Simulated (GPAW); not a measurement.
Crystal: NbRu3C.

```
Ru Nb C
1.0
     4.06514    0.00000    0.00000
     0.00000    4.06514    0.00000
     0.00000    0.00000    4.06514
Ru Nb C
3 1 1
Direct
  0.50000 0.50000 0.00000
  0.50000 0.00000 0.50000
  0.00000 0.50000 0.50000
  0.00000 0.00000 0.00000
  0.50000 0.50000 0.50000
```

The cell comes from a database or a generator and needn't be the stable form of this composition.

| Quantity | Value |
| --- | --- |
| Program | GPAW 26.7.0 |
| Task | relaxation of cell and atoms |
| Functional | PBEsol |
| Dispersion | D3 |
| Potentials or basis | PAW data sets generated in the run's folder for this functional |
| Cutoff | 800 eV |
| Basis | pw |
| k mesh | 5 × 5 × 5 |
| Occupations | fermi-dirac, width 0.05 eV |
| Spin | no spin polarisation |

At the start: pressure -16.6 GPa; volume 13.44 Å³/atom.

Question: Where does the relaxation end?

Answer: Over 4 steps the energy falls by 42.6 meV/atom and the volume is 12.65 Å³/atom (-5.8 %); space group Pm-3m (No. 221, to 0.05 Å).

Step by step:
```tsv
step	energy change (eV)	largest force (eV/Å)	pressure (GPa)	volume (Å³)
1	0.0000	0.0000	-16.56	67.18
2	-0.0748	0.0000	-13.65	66.38
3	-0.2121	0.0000	1.27	63.00
4	-0.2132	0.0000	-0.08	63.27
```

Final structure:
```
Ru Nb C
1.0
     3.98470    0.00000    0.00000
     0.00000    3.98470    0.00000
     0.00000    0.00000    3.98470
Ru Nb C
3 1 1
Direct
  0.50000 0.50000 0.00000
  0.50000 0.00000 0.50000
  0.00000 0.50000 0.50000
  0.00000 0.00000 0.00000
  0.50000 0.50000 0.50000
```

Caveat: the real-space grid changes only in steps as the cell moves; pairwise dispersion overbinds metals, which lowers pressure and volume.

Time and hardware: the PBEsol+D3 cell relaxation behind this (5 atoms in its input) took 68 s of wall time on one thread of AMD EPYC 9R45 (Zen 5). The host was shared with other jobs, which can slow a run.
